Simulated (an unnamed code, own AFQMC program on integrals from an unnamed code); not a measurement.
# AuSiH3 (singlet): AFQMC on the coupled-cluster ladder at distance Au1–Si2 = 7.635 Å, def2-SVP, part 2 of 2

unnamed code, Gaussian basis, and an in-house AFQMC program on its integrals; all values are calculated; def2-SVP, frozen cores. Earlier steps stand in the parts before.

## 12. UHF

Contents of in.yaml:

```yaml
crystal:
  periodic: [false, false, false]
  atoms:
    - {symbol: Au, position_ang: [-6.409698, 0.041214, 0.035940]}
    - {symbol: Si, position_ang: [1.225024, -0.007877, -0.006869]}
    - {symbol: H, position_ang: [1.719258, -1.410003, -0.004577]}
    - {symbol: H, position_ang: [1.739528, 0.692716, 1.199234]}
    - {symbol: H, position_ang: [1.725886, 0.683948, -1.223726]}
basis:
  gaussian: {orbitals: def2-SVP}
magnetization: {spin_polarized: true, initial_magnetization: 0}
hamiltonian: {xc: hf}
output: {orbitals: {seedname: orbitals}}
```

Started as:

```bash
> dft run in.yaml --threads 1 --pin off --events-out ev --progress --plain --max-ram 16896MiB --backend cuda --devices 0, --max-vram 18GiB
```

Standard output (excerpt; [...] marks lines left out):

```text
Functional definition: HF
  name "HF"
  cite "Fock, Z. Phys. 61, 126 (1930) doi:10.1007/BF01340294"
  parent pbe
[...]
651 factors; integrals over basis functions are off by at most 9.8e-4 eV
[...]
mean field -11573.51525009 eV, -425.3188406305 hartree, gradient 1.6e-5 eV, S^2 1.006235; 6 other end points of the search recorded, 0 dependent functions left out
reference -11573.51525009 eV, -425.3188406305 hartree; 18, 18 occupied and 47, 47 virtual orbitals, 651 factors
Total energy: -11573.51525009 eV, -425.3188406305 hartree
```

It took 7 s on 1 × NVIDIA H100 80GB HBM3 with 1 thread of AMD EPYC 7R13 (Zen 3), shared host; peak host memory 1.7 GiB.

From the report: ⟨S²⟩ of the determinant 1.006 (pure singlet: 0.00). The determinant is far from a pure spin state, so its energy mixes those of several spin states (harmless only where they are near-degenerate, as at dissociation).

## 13. CCSD(T) on UHF

Changes to in.yaml since step 12:

```diff
@@ -11,3 +11,2 @@
 magnetization: {spin_polarized: true, initial_magnetization: 0}
-hamiltonian: {xc: hf}
-output: {orbitals: {seedname: orbitals}}
+correlation: {method: ccsd_t, electrons: outside_noble_gas, hamiltonian_folder: ham}
```

The command is unchanged.

Standard output (excerpt; [...] marks lines left out):

```text
Functional definition: HF
  name "HF"
  cite "Fock, Z. Phys. 61, 126 (1930) doi:10.1007/BF01340294"
  parent pbe
[...]
651 factors; integrals over basis functions are off by at most 9.8e-4 eV
[...]
mean field -11573.51525009 eV, -425.3188406305 hartree, gradient 1.3e-6 eV, S^2 1.006235; 15 other end points of the search recorded, 0 dependent functions left out
determinant -11573.51525009 eV, -425.3188406305 hartree, with singles and doubles -11583.29048020 eV, -425.6780737111 hartree
determinant -11571.67657733 eV, -425.2512706527 hartree, with singles and doubles -11581.41428869 eV, -425.6091249448 hartree
determinant -11571.67640101 eV, -425.2512641730 hartree, with singles and doubles -11581.41417235 eV, -425.6091206693 hartree
determinant -11571.67520891 eV, -425.2512203643 hartree, with singles and doubles -11581.41303151 eV, -425.6090787443 hartree
determinant -11569.94193724 eV, -425.1875238052 hartree, with singles and doubles -11582.01445986 eV, -425.6311808287 hartree
9 core orbitals not correlated: weight in the atoms' cores, before any rotation towards them, 1.000 or more for the frozen orbitals, at most 0.000 for the correlated occupied ones
reference -11573.51525009 eV, -425.3188406305 hartree; 9, 9 occupied and 47, 47 virtual orbitals, 651 factors
second order -9.39846599 eV of doubles, -0.00000000 eV of singles
cycle   1  -9.77524320 eV  change   -1.3e-5 eV  update   3.7e-4
[...]
cycle   5  -9.77540884 eV  change   -1.3e-5 eV  update   4.0e-6
perturbative correction -0.16293284 eV, -0.0059876715 hartree
Total energy: -11583.45359178 eV, -425.6840679510 hartree
```

Run time: 15 s. Hardware: 1 × NVIDIA H100 80GB HBM3 with 1 thread of AMD EPYC 7R13 (Zen 3), shared host; peak host memory 1.7 GiB.

From the report: ⟨S²⟩ of the determinant 1.006 (pure singlet: 0.00); correlation -9.9383 eV; T1 0.013; largest double amplitude 0.04. The determinant is far from a pure spin state, so its energy mixes those of several spin states (harmless only where they are near-degenerate, as at dissociation).

This run also writes the integrals to the folder ham.

## 14. CCSDT(Q) on UHF

Changes to in.yaml since step 13:

```diff
@@ -11,2 +11,2 @@
 magnetization: {spin_polarized: true, initial_magnetization: 0}
-correlation: {method: ccsd_t, electrons: outside_noble_gas, hamiltonian_folder: ham}
+correlation: {method: ccsdt_q, electrons: outside_noble_gas}
```

Same command.

Standard output (excerpt; [...] marks lines left out):

```text
Functional definition: HF
  name "HF"
  cite "Fock, Z. Phys. 61, 126 (1930) doi:10.1007/BF01340294"
  parent pbe
[...]
1066 factors; integrals over basis functions are off by at most 2.0e-7 eV
[...]
mean field -11573.51526804 eV, -425.3188412899 hartree, gradient 2.8e-6 eV, S^2 1.006235; 16 other end points of the search recorded, 0 dependent functions left out
determinant -11573.51526804 eV, -425.3188412899 hartree, with singles and doubles -11583.29050188 eV, -425.6780745078 hartree
determinant -11571.67659192 eV, -425.2512711888 hartree, with singles and doubles -11581.41431580 eV, -425.6091259412 hartree
determinant -11571.67641557 eV, -425.2512647083 hartree, with singles and doubles -11581.41420007 eV, -425.6091216879 hartree
determinant -11571.67537644 eV, -425.2512265210 hartree, with singles and doubles -11581.41316286 eV, -425.6090835713 hartree
determinant -11571.67522348 eV, -425.2512208997 hartree, with singles and doubles -11581.41306447 eV, -425.6090799554 hartree
determinant -11569.94194758 eV, -425.1875241851 hartree, with singles and doubles -11582.01448313 eV, -425.6311816838 hartree
9 core orbitals not correlated: weight in the atoms' cores, before any rotation towards them, 1.000 or more for the frozen orbitals, at most 0.000 for the correlated occupied ones
reference -11573.51526804 eV, -425.3188412899 hartree; 9, 9 occupied and 47, 47 virtual orbitals, 1066 factors
second order -9.39849458 eV of doubles, -0.00000000 eV of singles
cycle   1  -9.45764686 eV  change   -5.9e-2 eV  update   8.5e-2
[...]
cycle  13  -9.95426406 eV  change   -3.1e-7 eV  update   2.0e-6
perturbative correction -0.00591935 eV, -0.0002175322 hartree
Total energy: -11583.47545145 eV, -425.6848712790 hartree
```

It took 27 s on 1 × NVIDIA H100 80GB HBM3 with 1 thread of AMD EPYC 7R13 (Zen 3), shared host; peak host memory 1.7 GiB.

From the report: ⟨S²⟩ of the determinant 1.006 (pure singlet: 0.00); correlation -9.9602 eV; T1 0.012; largest double amplitude 0.04. The determinant is far from a pure spin state, so its energy mixes those of several spin states (harmless only where they are near-degenerate, as at dissociation).

## 15. Phaseless AFQMC, CISD trial on UHF

It reads the integrals that the CCSD(T) run on this determinant wrote.

Started as:

```bash
> afqmc ham --method phaseless --trial cisd --walkers 4000 --populations 20 --least-time 60 --time-step 0.005 --steps-per-block 50 --equilibration-blocks 40 --max-blocks 4000 --target-error 0.00051 --factor-cut 1e-05 --start spin_pure --seed 5157 --release-times 0.24,0.6,1.2,1.8,2.6 --release-step 0.04 --release-every 4 --taylor-order 6
```

Standard output:

```text
orbitals 56  electrons 9 9  factors 417 of 651
reference energy -425.31884063 Eh
CCSD correlation -0.35923935 Eh in 11 cycles, weight of the determinant in the CISD state 0.8718
energy of the start -425.677915 Eh
 block  time / (1/Eh)  mean weight  energy / Eh
     1     0.250  1.0001  -425.670678
     2     0.500  0.9999  -425.673944
     3     0.750  0.9999  -425.677408
     4     1.000  1.0000  -425.679804
     5     1.250  0.9997  -425.681321
     6     1.500  1.0000  -425.681969
     7     1.750  1.0000  -425.683402
     8     2.000  0.9999  -425.684146
     9     2.250  0.9998  -425.684033
    10     2.500  1.0001  -425.683913
    11     2.750  0.9997  -425.684927
    13     3.250  0.9998  -425.684346
    15     3.750  1.0000  -425.684516
    17     4.250  1.0002  -425.684426
    19     4.750  1.0001  -425.684115
    21     5.250  1.0000  -425.685602
    23     5.750  1.0000  -425.685199
    25     6.250  1.0001  -425.685818
    27     6.750  0.9998  -425.685469
    29     7.250  1.0001  -425.683902
    31     7.750  0.9999  -425.684779
    33     8.250  1.0002  -425.684760
    35     8.750  1.0003  -425.683943
    37     9.250  1.0001  -425.684811
    39     9.750  1.0003  -425.684405
    41    10.250  0.9999  -425.684678
    43    10.750  1.0000  -425.684176
    45    11.250  0.9999  -425.683938
    47    11.750  1.0002  -425.686218
    49    12.250  1.0002  -425.685985
    51    12.750  1.0000  -425.685491
    53    13.250  0.9999  -425.684724
    55    13.750  1.0000  -425.684035
    57    14.250  1.0002  -425.685148
    59    14.750  0.9997  -425.684297
    61    15.250  1.0002  -425.684212
    63    15.750  0.9998  -425.683857
    65    16.250  1.0000  -425.684814
    67    16.750  0.9997  -425.684638
    69    17.250  0.9999  -425.683777
    71    17.750  1.0001  -425.684285
    73    18.250  1.0002  -425.684034
    75    18.750  1.0002  -425.684347
    77    19.250  1.0003  -425.684137
    79    19.750  0.9997  -425.684299
    81    20.250  1.0002  -425.684893
    83    20.750  0.9998  -425.684211
    85    21.250  0.9998  -425.683772
    87    21.750  1.0001  -425.684779
    89    22.250  1.0001  -425.685837
error from the spread of 20 populations
released: time / (1/Eh)  energy / Eh  error  mean overlap
  0.24  -425.684915  0.000144  0.9945
  0.60  -425.684921  0.000171  0.9930
  1.20  -425.685257  0.000172  0.9787
  1.80  -425.685195  0.000215  0.9664
  2.60  -425.684559  0.000214  0.9579
energy -425.684589 +/- 0.000146 Eh
```

Hardware: 1 × NVIDIA H100 80GB HBM3 with 2 threads of AMD EPYC 7R13 (Zen 3), shared host.

Energy -11583.4678 ± 0.0040 eV. Caveats: constraint bias not in the error.

## 16. AFQMC on the ladder

On the RHF determinant, counted from CCSDT(Q) (a yardstick, not exact):

```tsv
level	energy (eV)	from CCSDT(Q) (kJ/mol)	statistical error (kJ/mol)
HF	-11569.9419	+1310.3	
MP2	-11582.6598	+83.2	
CCSD	-11582.4850	+100.0	
CCSD(T)	-11583.8062	-27.4	
CCSDT(Q)	-11583.5220	0.0	
Phaseless AFQMC, CISD trial, step 0.005, 4000 walkers	-11583.3199	+19.5	1.2
Phaseless AFQMC, single-determinant trial, step 0.005, 4000 walkers	-11581.8631	+160.1	6.1
```

On the UHF determinant, counted from CCSDT(Q) (a yardstick, not exact):

```tsv
level	energy (eV)	from CCSDT(Q) (kJ/mol)	statistical error (kJ/mol)
HF	-11573.5153	+961.0	
MP2	-11582.9137	+54.2	
CCSD	-11583.2907	+17.8	
CCSD(T)	-11583.4536	+2.1	
CCSDT(Q)	-11583.4755	0.0	
Phaseless AFQMC, CISD trial, step 0.005, 4000 walkers	-11583.4678	+0.7	0.4
```

The functionals' totals stand on their own zeros and serve differences with other points: PBE -11611.439 eV; r2SCAN -11615.424 eV; PBE0 -11611.182 eV; B3LYP -11616.901 eV; wB97M-V -11611.227 eV; B2PLYP -11604.590 eV.

## 17. Summary of results

The summary covers parts 1 to 2.

| quantity | value |
| --- | --- |
| CCSD(T) on RHF from CCSDT(Q) | -27.4 kJ/mol |
| Phaseless AFQMC, CISD trial on RHF from CCSDT(Q) | +19.5 ± 1.2 kJ/mol |
| Phaseless AFQMC, single-determinant trial on RHF from CCSDT(Q) | +160.1 ± 6.1 kJ/mol |
| CCSD(T) on UHF from CCSDT(Q) | +2.1 kJ/mol |
| Phaseless AFQMC, CISD trial on UHF from CCSDT(Q) | +0.7 ± 0.4 kJ/mol |

In words: On RHF the phaseless walk with the CISD trial lies +19.5 kJ/mol from CCSDT(Q), 16 times its error bar. A single-determinant trial moves the result by +140.6 kJ/mol. On UHF the phaseless walk with the CISD trial lies +0.7 kJ/mol from CCSDT(Q), within three error bars. Error bars are statistical and leave out the constraint, the time step and what remains of the start. Au carries a core potential, and spin-orbit coupling is left out.
